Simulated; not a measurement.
**Te4Mo3: from the listed structure to its properties**

This session takes Te4Mo3 and sets out to find the equilibrium cell and see whether it has a gap, which orbitals make up the states near it and how charge is shared.

Program: an electronic-structure code. Level of theory: DFT r2SCAN, scalar-relativistic, plane waves, PAW. These are calculated values, not measurements.

**What was measured.**

“Superconducting properties of pseudobinary telluride Chevrel Phase Mo4Re2Te8”, 2022, arxiv:2206.02515 quotes, for a bulk crystal of Te4Mo3: lattice constant a 10.179 ± 0.001 Å; lattice constant c 11.674 ± 0.002 Å.

The results are compared with them further down.

## (1) The starting structure

The structure is trigonal, space group R-3 (No. 148). The conventional cell has a = 10.179 Å, b = 10.179 Å, c = 11.674 Å, α = 90.00°, β = 90.00°, γ = 120.00°. Te (site symmetry 3) is surrounded by 3 Mo at 2.73 Å. Te (site symmetry 1) has 4 Mo at 2.72 to 2.82 Å in its first shell of neighbours. Mo (site symmetry 1) is surrounded by 4 Mo at 2.70 to 2.79 Å and 5 Te at 2.72 to 2.82 Å.

As a file:

```cif
data_structure
_symmetry_space_group_name_H-M 'R-3:H'
_symmetry_Int_Tables_number 148
_cell_length_a 10.1790
_cell_length_b 10.1790
_cell_length_c 11.6740
_cell_angle_alpha 90.000
_cell_angle_beta 90.000
_cell_angle_gamma 120.000
_cell_volume 1047.52
loop_
_atom_site_label
_atom_site_type_symbol
_atom_site_symmetry_multiplicity
_atom_site_Wyckoff_symbol
_atom_site_fract_x
_atom_site_fract_y
_atom_site_fract_z
_atom_site_occupancy
Te1 Te 6 c 0.00000 0.00000 0.29112 1
Te2 Te 18 f 0.29710 0.33533 0.58032 1
Mo1 Mo 18 f 0.52300 0.35069 0.43221 1
```

The structure comes from the Crystallography Open Database.

## (2) A first look at the start

The input, input.yaml:

```yaml
crystal:
  lattice:
    - [5.0895, 2.938424195, 3.8913333333]
    - [-5.0895, 2.938424195, 3.8913333333]
    - [0.0, -5.8768483901, 3.8913333333]
  atoms:
    - { symbol: Te, position: [0.29112, 0.29112, 0.29112] }
    - { symbol: Te, position: [0.70888, 0.70888, 0.70888] }
    - { symbol: Te, position: [0.87742, 0.61856, 0.24499] }
    - { symbol: Te, position: [0.24499, 0.87742, 0.61856] }
    - { symbol: Te, position: [0.61856, 0.24499, 0.87742] }
    - { symbol: Te, position: [0.12258, 0.38144, 0.75501] }
    - { symbol: Te, position: [0.75501, 0.12258, 0.38144] }
    - { symbol: Te, position: [0.38144, 0.75501, 0.12258] }
    - { symbol: Mo, position: [0.95521, 0.25991, 0.08152] }
    - { symbol: Mo, position: [0.08152, 0.95521, 0.25991] }
    - { symbol: Mo, position: [0.25991, 0.08152, 0.95521] }
    - { symbol: Mo, position: [0.04479, 0.74009, 0.91848] }
    - { symbol: Mo, position: [0.91848, 0.04479, 0.74009] }
    - { symbol: Mo, position: [0.74009, 0.91848, 0.04479] }
basis:
  ecutwfc: 500
kpoints:
  mp_grid: { grid: [3, 3, 3] }
hamiltonian:
  xc: r2scan
scf:
  occupations: { method: gaussian, width: 0.1 }
output:
  forces: true
  stress: true
  eigenvalues: true
```

On the command line:

```
$ dft run input.yaml --threads 8 --pin off --max-ram 22528MiB --backend cpu --events-out ev --progress --plain --runs-dir out
```

The log of the run (excerpt; [...] marks lines left out):

```text
Warning: RAYON_NUM_THREADS=8 ignored (pool sized by the plan → 8); use --threads N
[...]
Pseudopotentials: kind: paw
Pseudopotential: Te, paw, valence charge 16, recommended cutoff 500 eV (meta_gga), Te.paw
Pseudopotential: Mo, paw, valence charge 14, recommended cutoff 500 eV (meta_gga), Mo.paw
Functional definition: r2SCAN
[...]
Crystal: 14 atoms, lattice volume = 349.172 Å³
Basis set: ecut = 500 eV, 8901 PW (Γ), exchange–correlation on 216×216×216 points (64 copies of the dense FFT grid, shifted against one another)
Bands: 128, of which v1, the nominal top of the filled ones, is band 106 counted from 1 (105 counted from 0)
Symmetry: 6 space group operations
[...]
Entropy (-TS):   -0.044657 eV (-3.190 meV/atom)
Fermi energy:    12.103400 eV
[...]
--- Forces (eV/Å), atoms counted from 1 ---
  atom   1  Te     0.00000000    -0.00000000     0.07894544
  atom   2  Te     0.00000000     0.00000000    -0.07894544
  atom   3  Te     0.02022564    -0.00754787     0.01614714
  atom   4  Te    -0.00357617     0.02128985     0.01614714
  atom   5  Te    -0.01664946    -0.01374198     0.01614714
  atom   6  Te    -0.02022564     0.00754787    -0.01614714
  atom   7  Te     0.00357617    -0.02128985    -0.01614714
  atom   8  Te     0.01664946     0.01374198    -0.01614714
[...]
--- Stress (GPa, compression-positive) ---
        1.702092       0.000000       0.000000
       -0.000000       1.702092      -0.000000
        0.000000      -0.000000       2.023348
  P = ⅓ Tr σ = 1.8092 GPa (18.092 kbar)
--- Band table (eV; the first three rows and the last of 6) ---
[...]
```

It took 7.7 s on 8 threads of Arm Neoverse V1, shared host; peak memory 2.2 GiB.

Read-out: pressure 1.8 GPa, largest force 0.40 eV/Å, gap on this mesh 0.10 eV. By this gap the next run takes a mesh of 6×6×6 and a smearing of 0.01 eV.

## (3) The relaxation

input.yaml: that of step 2 with these lines changed.

```diff
@@ -23,3 +23,3 @@
 kpoints:
-  mp_grid: { grid: [3, 3, 3] }
+  mp_grid: { grid: [6, 6, 6] }
 hamiltonian:
@@ -27,3 +27,3 @@
 scf:
-  occupations: { method: gaussian, width: 0.1 }
+  occupations: { method: gaussian, width: 0.01 }
 output:
@@ -32 +32,10 @@
   eigenvalues: true
+  write_density: true
+  write_potential: true
+  elf: true
+  volumetric_format: npy
+relax:
+  adjacent_minimum: "off"
+  f_tol: 0.005
+  max_steps: 80
+  cell: { stress_tol: 0.05 }
```

On the command line:

```
$ dft run input.yaml --threads 8 --pin off --max-ram 22528MiB --backend cpu --events-out ev --progress --plain --runs-dir out
```

The log of the run:

```text
Warning: RAYON_NUM_THREADS=8 ignored (pool sized by the plan → 8); use --threads N
Engine: dft, aarch64-unknown-linux-gnu
[... 4 set-up lines as earlier in the session ...]
  parameter k0 = 0.174
  parameter k1 = 0.065
  parameter a1 = 4.9479
  exchange = r2scan_x(k0 = k0, k1 = k1, a1 = a1)
  correlation = r2scan_c
Crystal: 14 atoms, lattice volume = 349.172 Å³
Basis set: ecut = 500 eV, 8901 PW (Γ), exchange–correlation on 216×216×216 points (64 copies of the dense FFT grid, shifted against one another)
Bands: 128, of which v1, the nominal top of the filled ones, is band 106 counted from 1 (105 counted from 0)
[... 1 set-up line as earlier in the session ...]
Space group: R-3 (ITA 148), of the structure as read, at distance tolerance 7.0e-5 Å
k-points: 40 of 216
Non-local potential: Te, projectors of the file, l = 0: 2, l = 1: 2, l = 2: 2, l = 3: 2
Non-local potential: Mo, projectors of the file, l = 0: 3, l = 1: 2, l = 2: 2, l = 3: 1
PAW form: soft (Blöchl's): semilocal exchange-correlation on the pseudo side does not see the compensation charge
PAW frozen core: Te, regenerated for the run's functional (the file was generated under x = pbe(κ = 0.804, μ = 0.2195149727645171), c = pbe(β = 0.06672455060314922))
PAW frozen core: Mo, regenerated for the run's functional (the file was generated under x = pbe(κ = 0.804, μ = 0.2195149727645171), c = pbe(β = 0.06672455060314922))
PAW one-centre angular grid: Te, 590 points (default); XC on 160 Gauss nodes
PAW one-centre angular grid: Mo, 590 points (default); XC on 160 Gauss nodes
Initial density: superposition of atomic densities (neutral atoms: chi_scale 0, normalization atom), corrected by the library's trained network
Initial wavefunctions: pseudopotential atomic-orbital guess
Functional: x = r2scan, c = r2scan; τ floored in thin density (d = 2e-4 eV/Å³)
SCF iter   1: F=—  HF=-85768.084493 eV  |F-HF|=—  |Δ(HF+E_count)|=         —  Δρ=8.48e-3  dr2=2.96e-1  dr2_τ=1.42e-1  ethr=1.77e-3  ⟨swp⟩=6.0  Hψ=18401  notcnv=0  defer=60
preconditioner: auto → LDOS  [metal: Δε(μ)=0.003 eV  Ē_g=7.205 eV  σ=0.010 eV  W_gap=0.14  n_scr=86 (ndim 8)  ℏωp=18.2 eV  f_vac=0.047  D(μ)=7.55/eV (n_scr^D=44)  β→1.0]
SCF iter   2: F=—  HF=-85768.223998 eV  |F-HF|=—  |Δ(HF+E_count)|=   1.40e-1  Δρ=3.83e-3  dr2=6.18e-2  dr2_τ=1.95e-2  ethr=1.40e-4  ⟨swp⟩=3.0  Hψ=8773  notcnv=0  defer=652
preconditioner: auto → Resta (q_TF=auto, 2.511 Å⁻¹)  ε∞=7.5  [insulator: Δε(μ)=0.029 eV  Ē_g=7.137 eV  σ=0.010 eV  W_gap=0.96  n_scr=86 (ndim 8)  ℏωp=18.2 eV  f_vac=0.050  D(μ)=0.99/eV (n_scr^D=0)  ε∞_Penn≈7.5  β→0.5]
SCF iter   3: F=—  HF=-85768.205265 eV  |F-HF|=—  |Δ(HF+E_count)|=   1.87e-2  Δρ=1.29e-3  dr2=3.08e-3  dr2_τ=2.96e-4  ethr=2.91e-5  ⟨swp⟩=3.0  Hψ=7212  notcnv=0  defer=652
SCF iter   4: F=—  HF=-85768.208094 eV  |F-HF|=—  |Δ(HF+E_count)|=   2.83e-3  Δρ=3.26e-4  dr2=6.52e-4  dr2_τ=4.54e-5  ethr=1.45e-6  ⟨swp⟩=2.0  Hψ=6443  notcnv=0  defer=652
SCF iter   5: F=—  HF=-85768.208226 eV  |F-HF|=—  |Δ(HF+E_count)|=   1.32e-4  Δρ=8.73e-5  dr2=3.56e-5  dr2_τ=2.55e-6  ethr=3.08e-7  ⟨swp⟩=2.0  Hψ=5848  notcnv=0  defer=652
SCF iter   6: F=—  HF=-85768.208648 eV  |F-HF|=—  |Δ(HF+E_count)|=   4.22e-4  Δρ=2.09e-5  dr2=2.33e-6  dr2_τ=8.64e-8  ethr=1.68e-8  ⟨swp⟩=2.0  Hψ=6247  notcnv=0  defer=652
SCF iter   7: F=—  HF=-85768.208648 eV  |F-HF|=—  |Δ(HF+E_count)|=   6.09e-7  Δρ=6.58e-6  dr2=3.36e-7  dr2_τ=5.67e-9  ethr=1.10e-9  ⟨swp⟩=2.0  Hψ=7270  notcnv=0  defer=652
SCF iter   8: F=-85768.208648 eV  HF=-85768.208648 eV  |F-HF|=3.49e-10  |Δ(HF+E_count)|=   9.83e-8  Δρ=2.24e-6  dr2=3.65e-8  dr2_τ=7.81e-10  ethr=4.72e-11  ⟨swp⟩=15.7  Hψ=37183  notcnv=0
SCF 1 converged in 8 iterations: F = -85768.208648 eV  dr2 = 3.65e-8
relax step   1: F+E_penalty+E_count = -85768.20864839 eV  Δ(F+E_penalty+E_count) = +0.000e0 eV  max|allowed force component| = 4.039e-1 eV/Å  Δτ_max = 0.0000 Å  P = +1.851 GPa  Ω = 349.172 Å³  (8 SCF iters, dr2 threshold 1.00e-7 eV, accepted)
[... from here on, the SCF cycles and remarks between the steps are left out ...]
relax step   2: F+E_penalty+E_count = -85768.18797154 eV  Δ(F+E_penalty+E_count) = +2.068e-2 eV  max|allowed force component| = 3.116e-1 eV/Å  Δτ_max = 0.1908 Å  P = -1.473 GPa  Ω = 396.154 Å³  energy of the carried Pulay correction = -9.729e-3 eV  (9 SCF iters, dr2 threshold 1.40e-6 eV, rejected (line search))
relax step   3: F+E_penalty+E_count = -85768.39132821 eV  Δ(F+E_penalty+E_count) = -1.827e-1 eV  max|allowed force component| = 4.132e-2 eV/Å  Δτ_max = 0.0929 Å  P = -0.192 GPa  Ω = 373.084 Å³  energy of the carried Pulay correction = -5.109e-3 eV  (12 SCF iters, accepted)
relax step   4: F+E_penalty+E_count = -85768.37730877 eV  Δ(F+E_penalty+E_count) = +1.402e-2 eV  max|allowed force component| = 2.192e-1 eV/Å  Δτ_max = 0.0265 Å  P = +0.986 GPa  Ω = 367.690 Å³  energy of the carried Pulay correction = -3.986e-3 eV  (8 SCF iters, dr2 threshold 1.20e-7 eV, rejected (line search))
relax step   5: F+E_penalty+E_count = -85768.39519653 eV  Δ(F+E_penalty+E_count) = -3.868e-3 eV  max|allowed force component| = 1.256e-2 eV/Å  Δτ_max = 0.0129 Å  P = -0.011 GPa  Ω = 370.736 Å³  energy of the carried Pulay correction = -4.622e-3 eV  (9 SCF iters, accepted)
relax step   6: F+E_penalty+E_count = -85768.39547785 eV  Δ(F+E_penalty+E_count) = -2.813e-4 eV  max|allowed force component| = 2.584e-3 eV/Å  Δτ_max = 0.0039 Å  P = +0.007 GPa  Ω = 370.239 Å³  energy of the carried Pulay correction = -4.519e-3 eV  (7 SCF iters, dr2 threshold 9.86e-9 eV, accepted)
relax step   7: F+E_penalty+E_count = -85768.40046497 eV  Δ(F+E_penalty+E_count) = -4.987e-3 eV  max|allowed force component| = 2.598e-3 eV/Å  Δτ_max = 0.0000 Å  P = +0.014 GPa  Ω = 370.239 Å³  stress off target by 1.48e-2 GPa  SCF on the basis re-selected at this cell (its energy is not comparable with the rows above)  (6 SCF iters)
basis re-selected at this cell: Δ(F+E_penalty+E_count) = -4.987e-3 eV, ΔP = +0.007 GPa vs the last step (what re-selecting the basis moved, of the pressure what is left beyond the Pulay correction that the steps carried, after the strain that the cell walked since its last selection, with what the two solves' SCF thresholds leave and, on support functions, any second-order correction that the steps lacked; it is no measure of the basis error at this ecutwfc). This SCF's stress stands 1.48e-2 GPa from its target on what of the cell is left free (relax.cell.stress_tol is 5.00e-2 GPa) and its largest allowed force component is 2.60e-3 eV/Å (relax.f_tol is 5.00e-3 eV/Å): within both
SCF converged after 6 iterations
Free energy (F): -85768.400465 eV
Harris-Foulkes:  -85768.400465 eV  (|F-HF|=8.73e-11)
Internal energy: -85768.400392 eV  (E = F + TS)
E sigma→0 (E₀):  -85768.400429 eV
Entropy (-TS):   -0.000073 eV (-0.005 meV/atom)
Fermi energy:    11.016174 eV
--- Per-component energies (eV) ---
  E_band       = -3043.741295
  E_kinetic    = 4091.824567
  E_local      = -21168.151864  (includes V_loc(G=0)·N_el)
  E_nonlocal   = -1619.565243
  E_hartree    = 10967.405497
  E_xc         = -1992.775181
  E_vxc        = -2430.419414  (∫ρ·V_xc dr)
  E_paw        = -56801.323178  (= ΣΔE_a)
  E_vpaw       = -4008.223808  (= ΣTr[D̂ρ^β])
  E_aug_tail   = -0.000297  (compensation charges beyond the density's cutoff)
  E_vtau       = 155.984641  (kinetic-family band-sum trace: ∫τ·v_τ [+ j·A + Jᵃ·Aᵃ] dr)
  E_ewald      = -19246.766315
  E_core_change = 0.951622  (= ΣΔE_core)
  E_smearing   = -0.000073  (= −TS)
  E_closure    = -0.000000  (closes the sum)
  Σ components = -85768.400465   (vs F -85768.400465, Δ=0.00e0)
--- Forces (eV/Å), atoms counted from 1 ---
  atom   1  Te    -0.00000000    -0.00000000     0.00100190
  atom   2  Te     0.00000000     0.00000000    -0.00100190
  atom   3  Te     0.00024929    -0.00124776     0.00106945
  atom   4  Te     0.00095595     0.00083978     0.00106945
  atom   5  Te    -0.00120524     0.00040799     0.00106945
  atom   6  Te    -0.00024929     0.00124776    -0.00106945
  atom   7  Te    -0.00095595    -0.00083978    -0.00106945
  atom   8  Te     0.00120524    -0.00040799    -0.00106945
  atom   9  Mo    -0.00023724     0.00259770    -0.00144232
  atom  10  Mo    -0.00213106    -0.00150431    -0.00144232
  atom  11  Mo     0.00236830    -0.00109339    -0.00144232
  atom  12  Mo     0.00023724    -0.00259770     0.00144232
  atom  13  Mo     0.00213106     0.00150431     0.00144232
  atom  14  Mo    -0.00236830     0.00109339     0.00144232
  max |Σ_I F_I| component: 5.64e-18 eV/Å
--- Stress (GPa, compression-positive) ---
        0.014825       0.000000       0.000000
       -0.000000       0.014825       0.000000
        0.000000       0.000000       0.013117
  P = ⅓ Tr σ = 0.0143 GPa (0.143 kbar)
--- Band table (eV; the first three rows and the last of 40) ---
  k-point 0: bands = ["-51.5726", "-51.4518", "-51.4237", "-51.4237", "-51.3648", "-51.3648", "-26.3822", "-26.3820", "-26.3820", "-26.3763", "-26.3761", "-26.3761", "-26.3663", "-26.3653", "-26.3632", "-26.3632", "-26.3619", "-26.3619", "-26.3619", "-26.3541", "-26.3541", "-26.3520", "-26.3515", "-26.3515", "-26.3145", "-26.3145", "-26.3128", "-26.3122", "-26.3122", "-26.3116", "-26.3059", "-26.3059", "-26.3047", "-26.3047", "-26.3035", "-26.3035", "-26.2761", "-26.2761", "-26.2761", "-26.2761", "-26.2591", "-26.2591", "-26.2581", "-26.2581", "-26.2555", "-26.2551", "-25.3775", "-25.2227", "-25.1651", "-25.1617", "-25.1617", "-25.1462", "-25.1462", "-24.7944", "-24.7944", "-24.7342", "-24.5527", "-24.5527", "-24.5419", "-24.5357", "-24.4627", "-24.4627", "-24.4579", "-24.4579", "-1.6489", "-0.3144", "-0.3144", "-0.1934", "-0.0561", "-0.0207", "-0.0207", "0.3093", "5.8897", "5.8897", "6.0683", "6.4670", "6.4670", "6.5608", "6.9648", "7.0841", "7.1559", "7.1559", "7.5525", "7.5525", "7.6326", "7.9696", "7.9696", "8.2495", "8.7181", "8.7181", "9.1696", "9.2838", "9.2838", "9.3095", "9.5261", "9.5878", "9.5878", "9.6823", "9.6823", "9.9382", "10.1028", "10.1028", "10.4358", "10.8284", "10.8284", "10.9146", "11.5579", "11.5579", "12.7990", "12.7990", "12.9316", "12.9316", "13.2357", "13.2774", "13.7331", "13.8683", "13.8683", "14.1341", "14.1341", "14.3059", "14.3755", "14.3755", "14.4071", "14.8196", "14.8196", "15.6884", "15.7378", "16.9961"]
[... 3 lines left out ...]
--- Relaxed structure (6 steps of the walk, 4 accepted, 1 SCFs on fresh bases) ---
  F+E_penalty+E_count = -85768.40046497 eV   max|allowed force component| = 2.598e-3 eV/Å   (the final SCF, on the basis selected at the relaxed cell)
  cell:  # Å, volume = 370.2385 Å³
    - [5.186947265708459, 2.9946854001121577, 3.972531272951128]
    - [-5.186947265708459, 2.9946854001121577, 3.972531272951128]
    - [5.927015204474029e-18, -5.989370800275359, 3.972531272912649]
  atoms:
    - { symbol: Te, position: [0.2851506330327566, 0.2851506330327566, 0.2851506330327567] }
    - { symbol: Te, position: [0.7148493669672431, 0.7148493669672431, 0.7148493669672431] }
    - { symbol: Te, position: [0.8842089440115463, 0.6175056589421182, 0.23686012836011155] }
    - { symbol: Te, position: [0.23686012836011144, 0.8842089440115461, 0.617505658942118] }
    - { symbol: Te, position: [0.6175056589421182, 0.2368601283601115, 0.8842089440115459] }
    - { symbol: Te, position: [0.11579105598845368, 0.3824943410578818, 0.7631398716398883] }
    - { symbol: Te, position: [0.7631398716398883, 0.11579105598845368, 0.38249434105788177] }
    - { symbol: Te, position: [0.3824943410578819, 0.7631398716398885, 0.1157910559884538] }
    - { symbol: Mo, position: [0.9533695958047921, 0.2500101634781927, 0.08175178897870966] }
    - { symbol: Mo, position: [0.08175178897870977, 0.9533695958047921, 0.2500101634781927] }
    - { symbol: Mo, position: [0.2500101634781928, 0.08175178897870983, 0.9533695958047919] }
    - { symbol: Mo, position: [0.04663040419520781, 0.7499898365218072, 0.9182482110212903] }
    - { symbol: Mo, position: [0.9182482110212902, 0.04663040419520781, 0.7499898365218072] }
    - { symbol: Mo, position: [0.7499898365218072, 0.9182482110212902, 0.04663040419520803] }
```

Run time: 5.7 min. Hardware: 8 threads of Arm Neoverse V1, shared host; peak memory 4.2 GiB.

Relaxation path:

```csv
step,E - E(step 1) (eV/cell),largest force component (eV/Å),pressure (GPa),volume (Å³)
1,0.0000,0.4039,1.85,349.17
2,0.0207,0.3116,-1.47,396.15
3,-0.1827,0.0413,-0.19,373.08
4,-0.1687,0.2192,0.99,367.69
5,-0.1865,0.0126,-0.01,370.74
6,-0.1868,0.0026,0.01,370.24
7,-0.1918,0.0026,0.01,370.24
```

Step 1 is the start. Step 7 repeats the geometry before it on a plane-wave basis chosen anew for that cell, so its energy need not be comparable with the rows above. Steps 2, 4 were tried and not accepted.

|  | before | after | change |
| --- | --- | --- | --- |
| a (Å) | 7.048 | 7.187 | +2.0 % |
| b (Å) | 7.048 | 7.187 | +2.0 % |
| c (Å) | 7.048 | 7.187 | +2.0 % |
| α (°) | 92.45 | 92.39 | -0.1 % |
| β (°) | 92.45 | 92.39 | -0.1 % |
| γ (°) | 92.45 | 92.39 | -0.1 % |
| volume (Å³/atom) | 24.94 | 26.45 | +6.0 % |
| shortest distance (Å) | 2.699 | 2.673 | -1.0 % |
| space group (0.01 Å) | R-3 | R-3 | same |

Forces and stress were held to the start's 6 operations: a distortion of lower symmetry was not tested.

Density in a lattice plane of the grid's cell (edges 7.19 and 7.19 Å, at 0.237 of the third edge), which holds Te and Mo.

Values in e/Å³, 12 rows by 12 columns:
```
 0.36  0.33  0.34  0.37  0.22  0.24  0.82 10.64  8.59  0.66  0.30  0.37
 0.35  0.46  0.44  0.29  0.14  0.20  0.75  8.06  5.64  0.56  0.23  0.25
 0.42  0.58  0.47  0.21  0.08  0.09  0.28  0.59  0.53  0.25  0.16  0.25
 0.29  0.36  0.26  0.11  0.04  0.03  0.06  0.11  0.12  0.09  0.10  0.17
 0.11  0.11  0.09  0.05  0.03  0.02  0.02  0.03  0.06  0.10  0.11  0.10
 0.05  0.04  0.07  0.10  0.09  0.05  0.03  0.05  0.17  0.34  0.28  0.12
 0.07  0.08  0.22  0.49  0.48  0.20  0.06  0.10  0.39  0.87  0.58  0.20
 0.11  0.19  0.60  4.84  3.79  0.48  0.11  0.11  0.35  0.70  0.53  0.23
 0.26  0.31  0.74  7.03  4.83  0.49  0.10  0.06  0.15  0.28  0.32  0.29
 2.63  0.46  0.46  0.74  0.64  0.25  0.07  0.04  0.08  0.15  0.44  2.70
 6.17  0.82  0.31  0.33  0.27  0.14  0.11  0.15  0.20  0.22  1.15  6.44
 2.61  0.48  0.32  0.36  0.24  0.17  0.34  0.78  0.78  0.45  0.55  3.35
```
Columns run along the first of these edges and rows up along the second, over one cell in 12 and 12 even steps from the bottom left corner. Atoms in the plane (fractional): Te at (0.62, 0.88), Mo at (0.95, 0.08).

ELF in the same plane.

Values, 12 rows by 12 columns:
```
0.23 0.40 0.28 0.19 0.15 0.49 0.51 0.02 0.04 0.47 0.33 0.25
0.47 0.49 0.52 0.43 0.21 0.51 0.53 0.06 0.13 0.50 0.36 0.33
0.54 0.51 0.52 0.54 0.17 0.28 0.69 0.58 0.59 0.62 0.17 0.25
0.62 0.62 0.54 0.35 0.07 0.05 0.41 0.61 0.48 0.21 0.11 0.27
0.32 0.41 0.22 0.06 0.03 0.01 0.02 0.04 0.12 0.31 0.29 0.17
0.07 0.04 0.10 0.36 0.51 0.30 0.03 0.25 0.69 0.66 0.65 0.39
0.12 0.18 0.60 0.57 0.61 0.71 0.13 0.47 0.69 0.54 0.55 0.57
0.21 0.50 0.49 0.17 0.25 0.61 0.30 0.34 0.67 0.54 0.60 0.59
0.15 0.48 0.44 0.09 0.17 0.57 0.34 0.09 0.49 0.61 0.57 0.19
0.67 0.16 0.53 0.45 0.53 0.65 0.15 0.04 0.10 0.20 0.20 0.66
0.66 0.31 0.40 0.43 0.49 0.32 0.24 0.47 0.55 0.31 0.43 0.57
0.64 0.28 0.30 0.17 0.16 0.28 0.61 0.45 0.46 0.60 0.17 0.72
```
Columns run along the first of these edges and rows up along the second, over one cell in 12 and 12 even steps from the bottom left corner. Atoms in the plane (fractional): Te at (0.62, 0.88), Mo at (0.95, 0.08).

Both are smooth fields of the valence electrons: close to the nuclei they are not physical.

The highest ELF values outside the cores: 0.80 beside Te, off the lines to its neighbours, 1.4 Å from Te; 0.67 on the Te–Mo line, 1.3 Å from Te.

(Part 1 of 3 ends here.)
